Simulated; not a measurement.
# ZnSbO: one candidate of a structure search, part 3 of 3

Where does this trial cell of ZnSbO go when cell and atoms are let free?

DFT PBE, scalar-relativistic, plane waves, PAW. Earlier steps stand in the parts before.

### 4 Relaxation on the finer mesh

The end of the coarse run is made exact in the group found at a tolerance of 0.06 Å and reduced to its primitive cell.

input.yaml reads:

```yaml
crystal:
  lattice:
    - [3.2707646383, 0.0, 0.0]
    - [-1.6353823191, 2.8325652666, 0.0]
    - [0.0, 0.0, 7.2906155995]
  atoms:
    - { symbol: Zn, position: [0.3333333333, 0.6666666667, 0.0] }
    - { symbol: Sb, position: [0.0, 0.0, 0.5] }
    - { symbol: O, position: [0.6666666667, 0.3333333333, 0.0] }
basis:
  ecutwfc: 420
kpoints:
  mp_grid: { grid: [18, 18, 6] }
hamiltonian:
  xc: pbe
scf:
  occupations: { method: gaussian, width: 0.1 }
output:
  forces: true
  stress: true
  eigenvalues: true
relax:
  adjacent_minimum: "off"
  f_tol: 0.01
  max_steps: 80
  cell: { stress_tol: 0.05 }
```

Run with:

```bash
$ dft run input.yaml --threads 1 --pin off --max-ram 2560MiB --backend cpu --events-out ev --progress --plain --runs-dir out
```

Standard output:

```text
Warning: RAYON_NUM_THREADS=1 ignored (pool sized by the plan → 1); use --threads N
Engine: dft, x86_64-unknown-linux-gnu
Pseudopotentials: kind: paw
Pseudopotential: Zn, paw, valence charge 12, recommended cutoff 420 eV (normal), Zn.paw
Pseudopotential: Sb, paw, valence charge 15, recommended cutoff 420 eV (normal), Sb.paw
Pseudopotential: O, paw, valence charge 6, recommended cutoff 420 eV (normal), O.paw
Functional definition: PBE
  parameter kappa = 0.804
  parameter beta = 0.06672455060314922
  exchange = pbe_x(kappa = kappa, mu = beta*pi^2/3)
  correlation = pbe_c(beta = beta)
Crystal: 3 atoms, lattice volume = 67.545 Å³
Basis set: ecut = 420 eV, 1357 PW (Γ), exchange–correlation on 48×48×100 points (8 copies of the dense FFT grid, shifted against one another)
Bands: 21, of which v1, the nominal top of the filled ones, is band 17 counted from 1 (16 counted from 0)
Symmetry: 12 space group operations
Space group: P-6m2 (ITA 187), of the structure as read, at distance tolerance 4.1e-5 Å
k-points: 148 of 1944 (time reversal used)
Non-local potential: Zn, projectors of the file, l = 0: 2, l = 1: 2, l = 2: 3, l = 3: 1
Non-local potential: Sb, projectors of the file, l = 0: 2, l = 1: 2, l = 2: 2, l = 3: 2
Non-local potential: O, projectors of the file, l = 0: 2, l = 1: 2, l = 2: 1
PAW form: soft (Blöchl's): semilocal exchange-correlation on the pseudo side does not see the compensation charge
PAW one-centre angular grid: Zn, 590 points (default); XC on 64 Gauss nodes
PAW one-centre angular grid: Sb, 590 points (default); XC on 64 Gauss nodes
PAW one-centre angular grid: O, 110 points (default); XC on 64 Gauss nodes
Initial density: superposition of atomic densities (neutral atoms: chi_scale 0, normalization atom), corrected by the library's trained network
Initial wavefunctions: pseudopotential atomic-orbital guess
Functional: x = pbe(κ = 0.804, μ = 0.2195149727645171), c = pbe(β = 0.06672455060314922)
SCF iter   1: F=—  HF=-10370.219045 eV  |F-HF|=—  |Δ(HF+E_count)|=         —  Δρ=5.66e-3  dr2=8.57e-2  ethr=1.77e-3  ⟨swp⟩=6.1  Hψ=16309  notcnv=0
preconditioner: auto → Kerker (q_TF=auto, 2.421 Å⁻¹)  [metal: Δε(μ)=0.045 eV  Ē_g=10.573 eV  σ=0.100 eV  W_gap=0.24  n_scr=22 (ndim 8)  ℏωp=21.7 eV  f_vac=0.008  D(μ)=0.94/eV (n_scr^D=2)]
SCF iter   2: F=—  HF=-10370.209200 eV  |F-HF|=—  |Δ(HF+E_count)|=   9.84e-3  Δρ=2.87e-3  dr2=5.05e-2  ethr=2.60e-4  ⟨swp⟩=1.1  Hψ=4305  notcnv=0
SCF iter   3: F=—  HF=-10370.200948 eV  |F-HF|=—  |Δ(HF+E_count)|=   8.25e-3  Δρ=2.60e-3  dr2=3.31e-2  ethr=1.53e-4  ⟨swp⟩=1.0  Hψ=3066  notcnv=0
SCF iter   4: F=—  HF=-10370.190940 eV  |F-HF|=—  |Δ(HF+E_count)|=   1.00e-2  Δρ=2.25e-3  dr2=8.19e-3  ethr=1.00e-4  ⟨swp⟩=2.1  Hψ=4744  notcnv=0
SCF iter   5: F=—  HF=-10370.188195 eV  |F-HF|=—  |Δ(HF+E_count)|=   2.75e-3  Δρ=1.26e-3  dr2=1.52e-3  ethr=2.48e-5  ⟨swp⟩=2.0  Hψ=4899  notcnv=0  defer=42
SCF iter   6: F=—  HF=-10370.188136 eV  |F-HF|=—  |Δ(HF+E_count)|=   5.88e-5  Δρ=4.65e-4  dr2=2.31e-4  ethr=4.60e-6  ⟨swp⟩=2.7  Hψ=4682  notcnv=0  defer=42
SCF iter   7: F=—  HF=-10370.188183 eV  |F-HF|=—  |Δ(HF+E_count)|=   4.70e-5  Δρ=2.58e-4  dr2=7.54e-5  ethr=7.00e-7  ⟨swp⟩=2.0  Hψ=5474  notcnv=0  defer=42
SCF iter   8: F=—  HF=-10370.188213 eV  |F-HF|=—  |Δ(HF+E_count)|=   2.96e-5  Δρ=7.71e-5  dr2=6.92e-6  ethr=2.28e-7  ⟨swp⟩=2.1  Hψ=5176  notcnv=0  defer=42
SCF iter   9: F=—  HF=-10370.188217 eV  |F-HF|=—  |Δ(HF+E_count)|=   4.18e-6  Δρ=2.59e-5  dr2=6.77e-7  ethr=2.10e-8  ⟨swp⟩=2.0  Hψ=4549  notcnv=0  defer=42
SCF iter  10: F=-10370.188218 eV  HF=-10370.188218 eV  |F-HF|=3.33e-8  |Δ(HF+E_count)|=   4.56e-7  Δρ=8.46e-6  dr2=6.43e-8  ethr=3.03e-10  ⟨swp⟩=6.4  Hψ=15937  notcnv=0
SCF 1 converged in 10 iterations: F = -10370.188218 eV  dr2 = 6.43e-8
relax step   1: F+E_penalty+E_count = -10370.18821767 eV  Δ(F+E_penalty+E_count) = +0.000e0 eV  max|allowed force component| = 1.496e-16 eV/Å  Δτ_max = 0.0000 Å  P = -1.197 GPa  Ω = 67.545 Å³  (10 SCF iters, dr2 threshold 1.00e-7 eV, accepted)
Crystal: 3 atoms, lattice volume = 67.467 Å³
Basis set: ecut = 420 eV, 1333 PW (Γ), exchange–correlation on 48×48×100 points (8 copies of the dense FFT grid, shifted against one another)
Initial density: handed on by an earlier stage of this run
Initial wavefunctions: those handed on with the density
iter 1 solved again at ethr=1.50e-6 eV; its pass at ethr=3.10e-3 eV (dr2=4.94e-4 eV) is discarded
SCF iter   1: F=—  HF=-10370.195156 eV  |F-HF|=—  |Δ(HF+E_count)|=         —  Δρ=9.64e-4  dr2=5.42e-4  ethr=1.50e-6  ⟨swp⟩=2.3  Hψ=19494  notcnv=0
preconditioner: auto → LDOS  [metal: Δε(μ)=0.019 eV  Ē_g=10.279 eV  σ=0.100 eV  W_gap=0.11  n_scr=22 (ndim 8)  ℏωp=21.7 eV  f_vac=0.011  D(μ)=1.32/eV (n_scr^D=4)  β→1.0]
SCF iter   2: F=—  HF=-10370.195218 eV  |F-HF|=—  |Δ(HF+E_count)|=   6.20e-5  Δρ=1.26e-3  dr2=8.29e-4  ethr=1.50e-6  ⟨swp⟩=2.0  Hψ=4812  notcnv=0
SCF iter   3: F=—  HF=-10370.195025 eV  |F-HF|=—  |Δ(HF+E_count)|=   1.94e-4  Δρ=1.30e-4  dr2=1.05e-5  ethr=1.50e-6  ⟨swp⟩=2.0  Hψ=4784  notcnv=0
SCF iter   4: F=—  HF=-10370.195069 eV  |F-HF|=—  |Δ(HF+E_count)|=   4.40e-5  Δρ=1.31e-4  dr2=6.83e-6  ethr=3.18e-8  ⟨swp⟩=2.0  Hψ=4467  notcnv=0
SCF iter   5: F=—  HF=-10370.195065 eV  |F-HF|=—  |Δ(HF+E_count)|=   3.65e-6  Δρ=2.00e-5  dr2=4.53e-7  ethr=2.07e-8  ⟨swp⟩=2.0  Hψ=4420  notcnv=0
SCF iter   6: F=-10370.195065 eV  HF=-10370.195065 eV  |F-HF|=5.40e-9  |Δ(HF+E_count)|=   2.91e-8  Δρ=4.77e-6  dr2=1.65e-8  ethr=9.09e-10  ⟨swp⟩=6.2  Hψ=14047  notcnv=0
SCF 2 converged in 6 iterations: F = -10370.195065 eV  dr2 = 1.65e-8
relax step   2: F+E_penalty+E_count = -10370.19506530 eV  Δ(F+E_penalty+E_count) = -6.848e-3 eV  max|allowed force component| = 2.506e-16 eV/Å  Δτ_max = 0.0000 Å  P = -0.454 GPa  Ω = 67.467 Å³  energy of the carried Pulay correction = +4.742e-5 eV  (6 SCF iters, dr2 threshold 3.00e-7 eV, accepted)
Crystal: 3 atoms, lattice volume = 68.074 Å³
Basis set: ecut = 420 eV, 1345 PW (Γ), exchange–correlation on 48×48×100 points (8 copies of the dense FFT grid, shifted against one another)
iter 1 solved again at ethr=3.52e-6 eV; its pass at ethr=3.10e-3 eV (dr2=1.16e-3 eV) is discarded
SCF iter   1: F=—  HF=-10370.198091 eV  |F-HF|=—  |Δ(HF+E_count)|=         —  Δρ=1.46e-3  dr2=1.16e-3  ethr=3.52e-6  ⟨swp⟩=1.8  Hψ=20381  notcnv=0
preconditioner: auto → LDOS  [metal: Δε(μ)=0.019 eV  Ē_g=10.287 eV  σ=0.100 eV  W_gap=0.10  n_scr=22 (ndim 8)  ℏωp=21.6 eV  f_vac=0.020  D(μ)=1.26/eV (n_scr^D=4)  β→1.0]
SCF iter   2: F=—  HF=-10370.198426 eV  |F-HF|=—  |Δ(HF+E_count)|=   3.35e-4  Δρ=2.02e-3  dr2=2.22e-3  ethr=3.51e-6  ⟨swp⟩=2.0  Hψ=4792  notcnv=0
SCF iter   3: F=—  HF=-10370.197871 eV  |F-HF|=—  |Δ(HF+E_count)|=   5.55e-4  Δρ=4.17e-4  dr2=9.27e-5  ethr=3.51e-6  ⟨swp⟩=2.0  Hψ=4761  notcnv=0
SCF iter   4: F=—  HF=-10370.197925 eV  |F-HF|=—  |Δ(HF+E_count)|=   5.41e-5  Δρ=1.58e-4  dr2=9.65e-6  ethr=2.81e-7  ⟨swp⟩=2.0  Hψ=4775  notcnv=0
SCF iter   5: F=—  HF=-10370.197920 eV  |F-HF|=—  |Δ(HF+E_count)|=   4.83e-6  Δρ=1.83e-5  dr2=4.53e-7  ethr=2.93e-8  ⟨swp⟩=2.0  Hψ=4421  notcnv=0
SCF iter   6: F=-10370.197920 eV  HF=-10370.197920 eV  |F-HF|=2.60e-9  |Δ(HF+E_count)|=   3.29e-8  Δρ=5.07e-6  dr2=1.91e-8  ethr=9.09e-10  ⟨swp⟩=6.4  Hψ=14462  notcnv=0
SCF 3 converged in 6 iterations: F = -10370.197920 eV  dr2 = 1.91e-8
relax step   3: F+E_penalty+E_count = -10370.19791988 eV  Δ(F+E_penalty+E_count) = -2.855e-3 eV  max|allowed force component| = 5.050e-17 eV/Å  Δτ_max = 0.0000 Å  P = +0.265 GPa  Ω = 68.074 Å³  energy of the carried Pulay correction = -1.010e-3 eV  (6 SCF iters, dr2 threshold 3.00e-7 eV, accepted)
[... from here on, the SCF cycles and remarks between the steps are left out ...]
relax step   4: F+E_penalty+E_count = -10370.19723883 eV  Δ(F+E_penalty+E_count) = +6.810e-4 eV  max|allowed force component| = 1.037e-16 eV/Å  Δτ_max = 0.0000 Å  P = -0.006 GPa  Ω = 69.104 Å³  energy of the carried Pulay correction = -2.628e-3 eV  (6 SCF iters, dr2 threshold 1.85e-7 eV, accepted)
relax step   5: F+E_penalty+E_count = -10370.19694955 eV  Δ(F+E_penalty+E_count) = +2.893e-4 eV  max|allowed force component| = 1.480e-16 eV/Å  Δτ_max = 0.0000 Å  P = +0.001 GPa  Ω = 69.309 Å³  energy of the carried Pulay correction = -2.953e-3 eV  (7 SCF iters, accepted)
relax step   6: F+E_penalty+E_count = -10370.20163303 eV  Δ(F+E_penalty+E_count) = -4.683e-3 eV  max|allowed force component| = 1.002e-16 eV/Å  Δτ_max = 0.0000 Å  P = +0.089 GPa  Ω = 69.309 Å³  stress off target by 2.22e-1 GPa  SCF on the basis re-selected at this cell (its energy is not comparable with the rows above)  (7 SCF iters)
relax step   7: F+E_penalty+E_count = -10370.20097485 eV  Δ(F+E_penalty+E_count) = +6.582e-4 eV  max|allowed force component| = 4.742e-17 eV/Å  Δτ_max = 0.0000 Å  P = +0.052 GPa  Ω = 70.338 Å³  energy of the carried Pulay correction = -1.670e-3 eV  (6 SCF iters, dr2 threshold 1.23e-7 eV, accepted)
relax step   8: F+E_penalty+E_count = -10370.20002941 eV  Δ(F+E_penalty+E_count) = +9.454e-4 eV  max|allowed force component| = 4.481e-17 eV/Å  Δτ_max = 0.0000 Å  P = +0.003 GPa  Ω = 70.986 Å³  energy of the carried Pulay correction = -2.790e-3 eV  (6 SCF iters, dr2 threshold 1.79e-8 eV, accepted)
relax step   9: F+E_penalty+E_count = -10370.20319105 eV  Δ(F+E_penalty+E_count) = -3.162e-3 eV  max|allowed force component| = 5.397e-17 eV/Å  Δτ_max = 0.0000 Å  P = +0.023 GPa  Ω = 70.986 Å³  stress off target by 8.12e-2 GPa  SCF on the basis re-selected at this cell (its energy is not comparable with the rows above)  (7 SCF iters)
relax step  10: F+E_penalty+E_count = -10370.20240763 eV  Δ(F+E_penalty+E_count) = +7.834e-4 eV  max|allowed force component| = 1.049e-16 eV/Å  Δτ_max = 0.0000 Å  P = +0.009 GPa  Ω = 71.608 Å³  energy of the carried Pulay correction = -9.812e-4 eV  (6 SCF iters, dr2 threshold 1.65e-8 eV, accepted)
relax step  11: F+E_penalty+E_count = -10370.20213166 eV  Δ(F+E_penalty+E_count) = +2.760e-4 eV  max|allowed force component| = 3.134e-16 eV/Å  Δτ_max = 0.0000 Å  P = +0.001 GPa  Ω = 71.783 Å³  energy of the carried Pulay correction = -1.267e-3 eV  (8 SCF iters, accepted)
iter 1 solved again at ethr=1.82e-7 eV; its pass at ethr=3.10e-3 eV (dr2=6.01e-5 eV) is discarded
SCF iter   1: F=—  HF=-10370.202761 eV  |F-HF|=—  |Δ(HF+E_count)|=         —  Δρ=1.76e-4  dr2=9.71e-7  ethr=1.82e-7  ⟨swp⟩=3.0  Hψ=23814  notcnv=0
preconditioner: auto → LDOS  [metal: Δε(μ)=0.080 eV  Ē_g=10.199 eV  σ=0.100 eV  W_gap=0.40  n_scr=24 (ndim 8)  ℏωp=21.0 eV  f_vac=0.131  D(μ)=1.11/eV (n_scr^D=4)  β→1.0]
SCF iter   2: F=—  HF=-10370.203482 eV  |F-HF|=—  |Δ(HF+E_count)|=   7.21e-4  Δρ=5.26e-5  dr2=1.43e-6  ethr=2.94e-9  ⟨swp⟩=2.1  Hψ=5171  notcnv=0
SCF iter   3: F=—  HF=-10370.203481 eV  |F-HF|=—  |Δ(HF+E_count)|=   1.58e-7  Δρ=3.92e-5  dr2=8.22e-7  ethr=2.94e-9  ⟨swp⟩=2.0  Hψ=4788  notcnv=0
SCF iter   4: F=—  HF=-10370.203481 eV  |F-HF|=—  |Δ(HF+E_count)|=   2.82e-7  Δρ=1.65e-5  dr2=1.56e-7  ethr=2.49e-9  ⟨swp⟩=2.0  Hψ=4414  notcnv=0
SCF iter   5: F=—  HF=-10370.203481 eV  |F-HF|=—  |Δ(HF+E_count)|=   1.39e-8  Δρ=3.38e-6  dr2=5.95e-9  ethr=4.74e-10  ⟨swp⟩=2.1  Hψ=4609  notcnv=0
SCF iter   6: F=—  HF=-10370.203481 eV  |F-HF|=—  |Δ(HF+E_count)|=   1.53e-9  Δρ=5.42e-7  dr2=2.14e-10  ethr=1.80e-11  ⟨swp⟩=2.0  Hψ=4466  notcnv=0
SCF iter   7: F=-10370.203481 eV  HF=-10370.203481 eV  |F-HF|=3.64e-12  |Δ(HF+E_count)|=  4.60e-10  Δρ=7.62e-8  dr2=4.89e-12  ethr=1.00e-12  ⟨swp⟩=5.4  Hψ=16894  notcnv=0
SCF 12 converged in 7 iterations: F = -10370.203481 eV  dr2 = 4.89e-12
relax step  12: F+E_penalty+E_count = -10370.20348108 eV  Δ(F+E_penalty+E_count) = -1.349e-3 eV  max|allowed force component| = 3.620e-16 eV/Å  Δτ_max = 0.0000 Å  P = +0.005 GPa  Ω = 71.783 Å³  stress off target by 2.80e-2 GPa  SCF on the basis re-selected at this cell (its energy is not comparable with the rows above)  (7 SCF iters)
basis re-selected at this cell: Δ(F+E_penalty+E_count) = -1.349e-3 eV, ΔP = +0.004 GPa vs the last step (what re-selecting the basis moved, of the pressure what is left beyond the Pulay correction that the steps carried, after the strain that the cell walked since its last selection, with what the two solves' SCF thresholds leave and, on support functions, any second-order correction that the steps lacked; it is no measure of the basis error at this ecutwfc). This SCF's stress stands 2.80e-2 GPa from its target on what of the cell is left free (relax.cell.stress_tol is 5.00e-2 GPa) and its largest allowed force component is 3.62e-16 eV/Å (relax.f_tol is 1.00e-2 eV/Å): within both
SCF converged after 7 iterations
Free energy (F): -10370.203481 eV
Harris-Foulkes:  -10370.203481 eV  (|F-HF|=3.64e-12)
Internal energy: -10370.197932 eV  (E = F + TS)
E sigma→0 (E₀):  -10370.200707 eV
Entropy (-TS):   -0.005549 eV (-1.850 meV/atom)
Fermi energy:    5.470547 eV
--- Per-component energies (eV) ---
  E_band       = -240.945071
  E_kinetic    = 509.778661
  E_local      = -4461.909141  (includes V_loc(G=0)·N_el)
  E_nonlocal   = 1027.062848
  E_hartree    = 1925.893846
  E_xc         = -346.911660
  E_vxc        = -238.938005  (∫ρ·V_xc dr)
  E_paw        = -6562.513832  (= ΣΔE_a)
  E_vpaw       = -928.729299  (= ΣTr[D̂ρ^β])
  E_aug_tail   = 0.002120  (compensation charges beyond the density's cutoff)
  E_ewald      = -2461.600776
  E_smearing   = -0.005549  (= −TS)
  E_closure    = -0.000000  (closes the sum)
  Σ components = -10370.203481   (vs F -10370.203481, Δ=0.00e0)
--- Forces (eV/Å), atoms counted from 1 ---
  atom   1  Zn     0.00000000     0.00000000    -0.00000000
  atom   2  Sb     0.00000000     0.00000000    -0.00000000
  atom   3  O     -0.00000000    -0.00000000    -0.00000000
  max |Σ_I F_I| component: 4.68e-16 eV/Å
--- Stress (GPa, compression-positive) ---
       -0.005841       0.000000       0.000000
        0.000000      -0.005841      -0.000000
        0.000000      -0.000000       0.028033
  P = ⅓ Tr σ = 0.0055 GPa (0.055 kbar)
--- Band table (eV; the first three rows and the last of 148) ---
  k-point 0: bands = ["-23.7260", "-23.7260", "-23.6715", "-23.6162", "-23.6162", "-12.6112", "-5.8342", "-1.2114", "-1.2114", "0.2597", "0.3045", "0.3045", "1.7178", "3.5626", "5.1366", "5.1366", "6.5864", "11.4204", "11.4204", "11.8449", "12.0939"]
  k-point 1: bands = ["-23.7260", "-23.7260", "-23.6715", "-23.6162", "-23.6162", "-12.6112", "-5.8350", "-1.2115", "-1.2115", "0.2493", "0.3045", "0.3045", "1.8114", "3.3909", "5.1364", "5.1364", "6.7857", "10.8686", "11.4206", "11.4206", "13.2219"]
  k-point 2: bands = ["-23.7260", "-23.7260", "-23.6715", "-23.6162", "-23.6162", "-12.6111", "-5.8367", "-1.2116", "-1.2116", "0.2301", "0.3045", "0.3045", "2.0644", "3.0055", "5.1362", "5.1362", "7.2191", "9.9999", "11.4211", "11.4211", "14.5837"]
  k-point 147: bands = ["-23.6746", "-23.6745", "-23.6467", "-23.6467", "-23.6055", "-12.0234", "-1.5506", "-0.7474", "-0.2585", "0.1002", "0.1681", "0.9828", "1.1657", "1.3468", "2.6827", "2.6988", "4.2981", "6.5724", "11.0156", "11.5226", "11.6795"]
--- Relaxed structure (9 steps of the walk, 9 accepted, 3 SCFs on fresh bases) ---
  F+E_penalty+E_count = -10370.20348108 eV   max|allowed force component| = 3.620e-16 eV/Å   (the final SCF, on the basis selected at the relaxed cell)
  cell:  # Å, volume = 71.7831 Å³
    - [3.242198291870411, -2.861543655375713e-11, 0.0]
    - [-1.621099145910424, 2.8078260848805976, 0.0]
    - [0.0, 0.0, 7.885193620411768]
  atoms:
    - { symbol: Zn, position: [0.3333333333333333, 0.6666666666666666, 0.0] }
    - { symbol: Sb, position: [-8.984146484926352e-33, -3.722963255597241e-32, 0.5000000000000001] }
    - { symbol: O, position: [0.6666666666666666, 0.3333333333333333, 0.0] }
```

Run time: 4.9 min. Hardware: 1 thread of Intel Xeon at 2.70GHz, shared host; peak memory 0.6 GiB.

Step by step:

```
step  energy from step 1 (eV/cell)  largest force component (eV/Å)  pressure (GPa)  volume (Å³)
   1                        0.0000                          0.0000           -1.20        67.55
   2                       -0.0068                          0.0000           -0.45        67.47
   3                       -0.0097                          0.0000            0.27        68.07
   4                       -0.0090                          0.0000           -0.01        69.10
   5                       -0.0087                          0.0000            0.00        69.31
   6                       -0.0134                          0.0000            0.09        69.31
   7                       -0.0128                          0.0000            0.05        70.34
   8                       -0.0118                          0.0000            0.00        70.99
   9                       -0.0150                          0.0000            0.02        70.99
  10                       -0.0142                          0.0000            0.01        71.61
  11                       -0.0139                          0.0000            0.00        71.78
  12                       -0.0153                          0.0000            0.01        71.78
```

Step 1 is the start. Steps 6, 9, 12 each repeat the geometry before them on a plane-wave basis chosen anew, so the energy can jump there without any move. The walk judges its steps with a correction for the finite basis (Pulay term) that this column leaves out, so accepted steps can climb here and lower ones be refused.

|  | before | after | change |
| --- | --- | --- | --- |
| a (Å) | 3.271 | 3.242 | -0.9 % |
| b (Å) | 3.271 | 3.242 | -0.9 % |
| c (Å) | 7.291 | 7.885 | +8.2 % |
| volume (Å³/atom) | 22.52 | 23.93 | +6.3 % |
| shortest distance (Å) | 1.888 | 1.872 | -0.9 % |
| space group (0.01 Å) | P-6m2 | P-6m2 | same |

The run keeps the 12 symmetry operations of the start, so it could not have lowered the symmetry.

### 5 Relaxation repeated from the relaxed cell

input.yaml, as its differences from that of step 4:

```diff
@@ -2,5 +2,5 @@
   lattice:
-    - [3.2707646383, 0.0, 0.0]
-    - [-1.6353823191, 2.8325652666, 0.0]
-    - [0.0, 0.0, 7.2906155995]
+    - [3.2421982919, 0.0, 0.0]
+    - [-1.6210991459, 2.8078260849, 0.0]
+    - [0.0, 0.0, 7.8851936204]
   atoms:
```

Run with:

```bash
$ dft run input.yaml --threads 1 --pin off --max-ram 2560MiB --backend cpu --events-out ev --progress --plain --runs-dir out
```

Standard output, shortened:

```text
Warning: RAYON_NUM_THREADS=1 ignored (pool sized by the plan → 1); use --threads N
[...]
[... 5 set-up lines as earlier in the session ...]
[...]
Crystal: 3 atoms, lattice volume = 71.783 Å³
[...]
  F+E_penalty+E_count = -10370.20348108 eV   max|allowed force component| = 1.171e-17 eV/Å   (the final SCF, on the basis selected at the relaxed cell)
  cell:  # Å, volume = 71.7831 Å³
    - [3.242198291904668, -2.8867428409742024e-11, 0.0]
    - [-1.6210991459273338, 2.807826084910391, 0.0]
    - [0.0, 0.0, 7.8851936204]
  atoms:
    - { symbol: Zn, position: [0.3333333333333333, 0.6666666666666666, 0.0] }
    - { symbol: Sb, position: [0.0, 0.0, 0.5000000000000001] }
    - { symbol: O, position: [0.6666666666666666, 0.33333333333333337, 0.0] }
```

It took 56 s on 1 thread of Intel Xeon at 2.70GHz, shared host; peak memory 0.57 GiB.

Step by step:

| step | energy from step 1 (eV/cell) | largest force component (eV/Å) | pressure (GPa) | volume (Å³) |
| --- | --- | --- | --- | --- |
| 1 | 0.0000 | 0.0000 | 0.01 | 71.78 |
| 2 | 0.0000 | 0.0000 | 0.01 | 71.78 |

Step 1 is the start. Step 2 repeats the geometry before it on a plane-wave basis chosen anew for that cell, so its energy need not be comparable with the rows above.

|  | before | after | change |
| --- | --- | --- | --- |
| a (Å) | 3.242 | 3.242 | 0.0 % |
| b (Å) | 3.242 | 3.242 | 0.0 % |
| c (Å) | 7.885 | 7.885 | 0.0 % |
| volume (Å³/atom) | 23.93 | 23.93 | 0.0 % |
| shortest distance (Å) | 1.872 | 1.872 | 0.0 % |
| space group (0.01 Å) | P-6m2 | P-6m2 | same |

Forces and stress were held to the start's 12 operations: a distortion of lower symmetry was not tested.

### 6 What came out

This closing draws on all 3 parts. Changes of volume or cell count from the first structure of part 1.

| quantity | value |
| --- | --- |
| symmetry at the end (tolerance 0.05 Å) | space group P-6m2 (No. 187) |
| conventional cell | a = 3.242 Å, b = 3.242 Å, c = 7.885 Å, α = 90.00°, β = 90.00°, γ = 120.00° |
| volume | 23.93 Å³/atom |
| energy over the elements (uncorrected; H, N, O, F and Cl as molecules) | -0.57 eV/atom |
| gap on the mesh | none (metal) |

**Reading.** The symmetry goes from space group P3m1 (No. 156) to space group P-6m2 (No. 187), and the volume per atom grows by 54.2 % from the first guess. It lies below the elements, which doesn't yet make it stable: competing phases were not computed in this session. No finished test with a distortion of lower symmetry is shown, so the end may be a saddle point. Spin-orbit coupling is left out for Sb. Spin polarisation is off in the runs that give these values; a magnetic solution could lie lower. Where a structure here is layered, its layers are held mostly by dispersion, which this level lacks, so their spacing and the stiffness across them are unreliable there.
